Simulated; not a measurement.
# MgRh: response to strain

Aim: deform MgRh (equal xx and yy strain of +2 %) and compute stress, forces and field gradients with LAPW, PAW and all-electron datasets made for the crystal.

Computed with an electronic-structure code (DFT LDA, scalar-relativistic, unless a step's input says otherwise).

### Step 1. The structure to begin with

It takes space group Pm-3m (No. 221, cubic). Conventional cell: a = 3.099 Å, b = 3.099 Å, c = 3.099 Å, α = 90.00°, β = 90.00°, γ = 90.00°. Mg (site symmetry m-3m) is surrounded by 8 Rh at 2.68 Å. Around Rh (site symmetry m-3m) lie 8 Mg at 2.68 Å.

Structure file:

```
CELL_PARAMETERS angstrom
3.09920 0.00000 0.00000
0.00000 3.09920 0.00000
0.00000 0.00000 3.09920
ATOMIC_POSITIONS crystal
Mg 0.00000 0.00000 0.00000
Rh 0.50000 0.50000 0.50000
```

Atoms are numbered in the order of the input: Mg1, Rh2.

### Step 2. After the deformation

Space group Pm-3m before, P4/mmm after.

### Step 3. Full-potential LAPW

The input, input.yaml:

```yaml
crystal:
  lattice:
    - [3.161184, 0.0, 0.0]
    - [0.0, 3.161184, 0.0]
    - [0.0, 0.0, 3.0992]
  atoms:
    - { symbol: Mg, position: [0.0, 0.0, 0.0] }
    - { symbol: Rh, position: [0.5, 0.5, 0.5] }
kpoints:
  mp_grid: { grid: [13, 13, 13] }
  band_path:
    path:
      - [0.0, 0.0, 0.0]
      - [0.0, 0.5, 0.0]
      - [0.5, 0.5, 0.0]
      - [0.0, 0.0, 0.0]
      - [0.0, 0.0, 0.5]
      - [0.0, 0.5, 0.5]
      - [0.5, 0.5, 0.5]
      - [0.0, 0.0, 0.5]
      - [0.0, 0.5, 0.0]
    npoints: 5
scf:
  occupations: { method: fermi_dirac, width: 0.05 }
hamiltonian:
  xc: lda
  pseudopotentials: { kind: all_electron, lapw: { basis_error: 0.00025 } }
output:
  forces: true
  stress: true
  eigenvalues: true
```

Launch:

```
dft run input.yaml --threads 1 --pin off --max-ram 3072MiB --backend cpu --events-out ev --progress --plain --runs-dir out
```

The log of the run (excerpt; [...] marks lines left out):

```text
LAPW: plane waves up to 8.222 Å⁻¹, error target 2.5e-4 eV per atom; small_component_spin mean_spin; Mg in spheres of 1.241 Å, 10 of its electrons in bands, Dirac shells []; Rh in spheres of 1.479 Å, 27 of its electrons in bands, Dirac shells []
[...]
Pseudopotentials: kind: all_electron
Pseudopotential: Mg, LAPW, valence charge 10, Koelling and Harmon's equation, gaussian nucleus
Pseudopotential: Rh, LAPW, valence charge 27, Koelling and Harmon's equation, gaussian nucleus
Functional definition: SPW92
[...]
Crystal: 2 atoms, lattice volume = 30.971 Å³
Basis set: ecut = 257.57617748204734 eV, 273 PW (Γ), exchange–correlation at level 2
Bands: 23, of which v1, the nominal top of the filled ones, is band 19 counted from 1 (18 counted from 0)
Symmetry: 16 space group operations
Space group: P4/mmm (ITA 123), of the structure as read, at distance tolerance 3.1e-5 Å
k-points: 196 of 2197
[...]
SCF iter   1: F=—  HF=-135493.437911 eV  |F-HF|=—  |Δ(HF+E_count)|=         —  Δρ=1.71e-2  dr2=4.82e-2  ethr=1.29e-4  ⟨swp⟩=3.0  Hψ=30979  notcnv=0
[...]
the basis was enlarged: its passes take 1.5 MiB over the memory plan, 1 of 1 planned eigensolver slots
[...]
SCF iter   7: F=-135493.177010 eV  HF=-135493.177010 eV  |F-HF|=2.72e-8  |Δ(HF+E_count)|=   4.50e-7  Δρ=5.50e-6  dr2=9.22e-9  ethr=1.63e-9  ⟨swp⟩=2.7  Hψ=12915  notcnv=0
[...]
NSCF: frozen V_eff on 41 k-points
SCF converged after 7 iterations
Free energy (F): -135493.177010 eV
[...]
E sigma→0 (E₀):  -135493.171163 eV
Entropy (-TS):   -0.011695 eV (-5.847 meV/atom)
Fermi energy:    13.692230 eV
[...]
--- Forces (eV/Å), atoms counted from 1 ---
  atom   1  Mg    -0.00000000     0.00000000     0.00000000
  atom   2  Rh     0.00000000     0.00000000     0.00000000
[...]
--- Stress (GPa, compression-positive) ---
      -10.714280       0.000000       0.000000
        0.000000     -10.714280       0.000000
        0.000000       0.000000      -9.225098
  P = ⅓ Tr σ = -10.2179 GPa (-102.179 kbar)
--- Band table (eV; the first three rows and the last of 196) ---
  k-point 0: bands = ["-281.8162", "-281.8137", "-281.7654", "-281.7654", "-281.7644", "-63.3536", "-59.6559", "-31.3063", "-31.3063", "-31.2942", "-27.0712", "-27.0701", "-27.0701", "6.8801", "10.9541", "10.9666", "13.4698", "13.5553", "13.5553", "21.5173", "21.5173", "22.1156", "24.9254"]
[...]
```

Wall time 30 s (1 thread of Intel Xeon Platinum 8488C (Sapphire Rapids), shared host); peak memory 0.71 GiB.

Result: pressure -10.22 GPa; no gap.

### Step 4. PAW with frozen cores

The input, input.yaml:

```yaml
crystal:
  lattice:
    - [3.161184, 0.0, 0.0]
    - [0.0, 3.161184, 0.0]
    - [0.0, 0.0, 3.0992]
  atoms:
    - { symbol: Mg, position: [0.0, 0.0, 0.0] }
    - { symbol: Rh, position: [0.5, 0.5, 0.5] }
kpoints:
  mp_grid: { grid: [13, 13, 13] }
scf:
  occupations: { method: fermi_dirac, width: 0.05 }
hamiltonian:
  xc: lda
  pseudopotentials: { kind: paw }
output:
  forces: true
  stress: true
  eigenvalues: true
  efg: { contact_densities: true }
```

Launch:

```
dft run input.yaml --threads 1 --pin off --max-ram 3072MiB --backend cpu --events-out ev --progress --plain --runs-dir out
```

The log of the run (excerpt; [...] marks lines left out):

```text
Rh: output.efg is read without spin–orbit coupling, which moves field gradients at and beside such atoms by some per cent and up to a factor of two; PAW files take it under magnetization.noncollinear and magnetization.spin_orbit
[...]
Pseudopotentials: kind: paw
Pseudopotential: Mg, paw, valence charge 10, recommended cutoff 420 eV (normal)
Pseudopotential: Rh, paw, valence charge 17, recommended cutoff 420 eV (normal)
[... 1 set-up line as earlier in the session ...]
[...]
Crystal: 2 atoms, lattice volume = 30.971 Å³
Basis set: ecut = 420 eV, 611 PW (Γ)
Bands: 18, of which v1, the nominal top of the filled ones, is band 14 counted from 1 (13 counted from 0)
[... 2 set-up lines as earlier in the session ...]
k-points: 196 of 2197
[...]
  atom   1  Mg    -0.00000000     0.00000000     0.00000000
  atom   2  Rh     0.00000000     0.00000000     0.00000000
[...]
--- Stress (GPa, compression-positive) ---
      -10.757644       0.000000       0.000000
        0.000000     -10.757644       0.000000
        0.000000       0.000000      -9.266312
  P = ⅓ Tr σ = -10.2605 GPa (-102.605 kbar)
--- PAW observables at the nuclei: V_zz in 10²¹ V/m², potentials from the cell's mean, atoms counted from 1 ---
  atom   1  Mg V_zz =    +0.026215   η = 0.0000   by run symmetry: allowed
            electrostatic potential = -1108.406068 V   contact ρ = 7717.491682 e/Å³
  atom   2  Rh V_zz =    -0.507959   η = 0.0000   by run symmetry: allowed
            electrostatic potential = -7020.525484 V   contact ρ = 786592.950384 e/Å³
--- Band table (eV; the first three rows and the last of 196) ---
  k-point 0: bands = ["-64.1567", "-60.4511", "-32.1120", "-32.1120", "-32.0999", "-27.8736", "-27.8723", "-27.8723", "6.0911", "10.1683", "10.1808", "12.6817", "12.7672", "12.7672", "20.7301", "20.7301", "21.3285", "24.1262"]
[...]
```

Wall time 4.4 s (1 thread of Intel Xeon Platinum 8488C (Sapphire Rapids), shared host); peak memory 0.44 GiB.

In short: pressure -10.26 GPa; no gap; Vzz Mg1 0.03 (η = 0.00), Rh2 -0.51 (η = 0.00) (10²¹ V/m²).

### Step 5. All-electron PAW on datasets made for the crystal

input.yaml, as its differences from that of step 4:

```diff
@@ -14,3 +14,3 @@
   xc: lda
-  pseudopotentials: { kind: paw }
+  pseudopotentials: { kind: all_electron, datasets: crystal }
 output:
```

Launch:

```
dft run input.yaml --threads 1 --pin off --max-ram 3072MiB --backend cpu --events-out ev --progress --plain --runs-dir out
```

The log of the run (excerpt; [...] marks lines left out):

```text
[...]
Rh: output.efg is read without spin–orbit coupling, which moves field gradients at and beside such atoms by some per cent and up to a factor of two; PAW files take it under magnetization.noncollinear and magnetization.spin_orbit
[...]
[... 1 set-up line as earlier in the session ...]
Pseudopotential: Mg, paw, valence charge 10, recommended cutoff 260 eV (normal), Koelling and Harmon's equation, gaussian nucleus
Pseudopotential: Rh, paw, valence charge 17, recommended cutoff 260 eV (normal), Koelling and Harmon's equation, gaussian nucleus
[... 1 set-up line as earlier in the session ...]
[...]
Crystal: 2 atoms, lattice volume = 30.971 Å³
Basis set: ecut = 260 eV, 289 PW (Γ)
Bands: 18, of which v1, the nominal top of the filled ones, is band 14 counted from 1 (13 counted from 0)
[... 2 set-up lines as earlier in the session ...]
[...]
  atom   1  Mg    -0.00000000     0.00000000     0.00000000
  atom   2  Rh    -0.00000000     0.00000000     0.00000000
[...]
--- Stress (GPa, compression-positive) ---
      -10.714003       0.000000       0.000000
        0.000000     -10.714003       0.000000
        0.000000       0.000000      -9.224439
  P = ⅓ Tr σ = -10.2175 GPa (-102.175 kbar)
--- PAW observables at the nuclei: V_zz in 10²¹ V/m², potentials from the cell's mean, atoms counted from 1 ---
  atom   1  Mg V_zz =    +0.030665   η = 0.0000   by run symmetry: allowed
            electrostatic potential = -1106.448982 V   contact ρ = 7721.755253 e/Å³
  atom   2  Rh V_zz =    -0.519666   η = 0.0000   by run symmetry: allowed
            electrostatic potential = -7016.414839 V   contact ρ = 786605.072997 e/Å³
--- Band table (eV; the first three rows and the last of 196) ---
  k-point 0: bands = ["-63.3534", "-59.6560", "-31.3062", "-31.3062", "-31.2941", "-27.0713", "-27.0702", "-27.0702", "6.8801", "10.9542", "10.9667", "13.4698", "13.5554", "13.5554", "21.5172", "21.5172"]
[...]
```

Wall time 18 s (1 thread of Intel Xeon Platinum 8488C (Sapphire Rapids), shared host); peak memory 0.66 GiB.

This run gives: pressure -10.22 GPa; no gap; Vzz Mg1 0.03 (η = 0.00), Rh2 -0.52 (η = 0.00) (10²¹ V/m²).

### Step 6. Side by side

Stress (GPa, compression positive):

| method | xx | yy | zz | yz | xz | xy |
| --- | --- | --- | --- | --- | --- | --- |
| LAPW | -10.71 | -10.71 | -9.23 | 0.00 | 0.00 | 0.00 |
| PAW | -10.76 | -10.76 | -9.27 | 0.00 | 0.00 | 0.00 |
| crystal datasets | -10.71 | -10.71 | -9.22 | 0.00 | 0.00 | 0.00 |

| method | pressure (GPa) | Vzz Mg1 (10²¹ V/m²) | Vzz Rh2 (10²¹ V/m²) | SCF cycles, all passes |
| --- | --- | --- | --- | --- |
| LAPW | -10.22 | – | – | 7 |
| PAW | -10.26 | 0.03 | -0.51 | 6 |
| crystal datasets | -10.22 | 0.03 | -0.52 | 10 |

### Step 7. Results

| quantity | value |
| --- | --- |
| pressure | LAPW -10.22, PAW -10.26, crystal datasets -10.22 GPa |
| largest shear or deviatoric stress (LAPW) | 0.99 GPa |

**Reading.** The largest part of the stress beyond the pressure is 0.99 GPa in size, in the zz component; the atoms are carried along and not relaxed. No run of the undeformed cell stands beside it, so the pressure holds what the given cell had before the change. PAW: stress within 0.04 GPa of LAPW. Crystal datasets: stress within 0.01 GPa of LAPW.
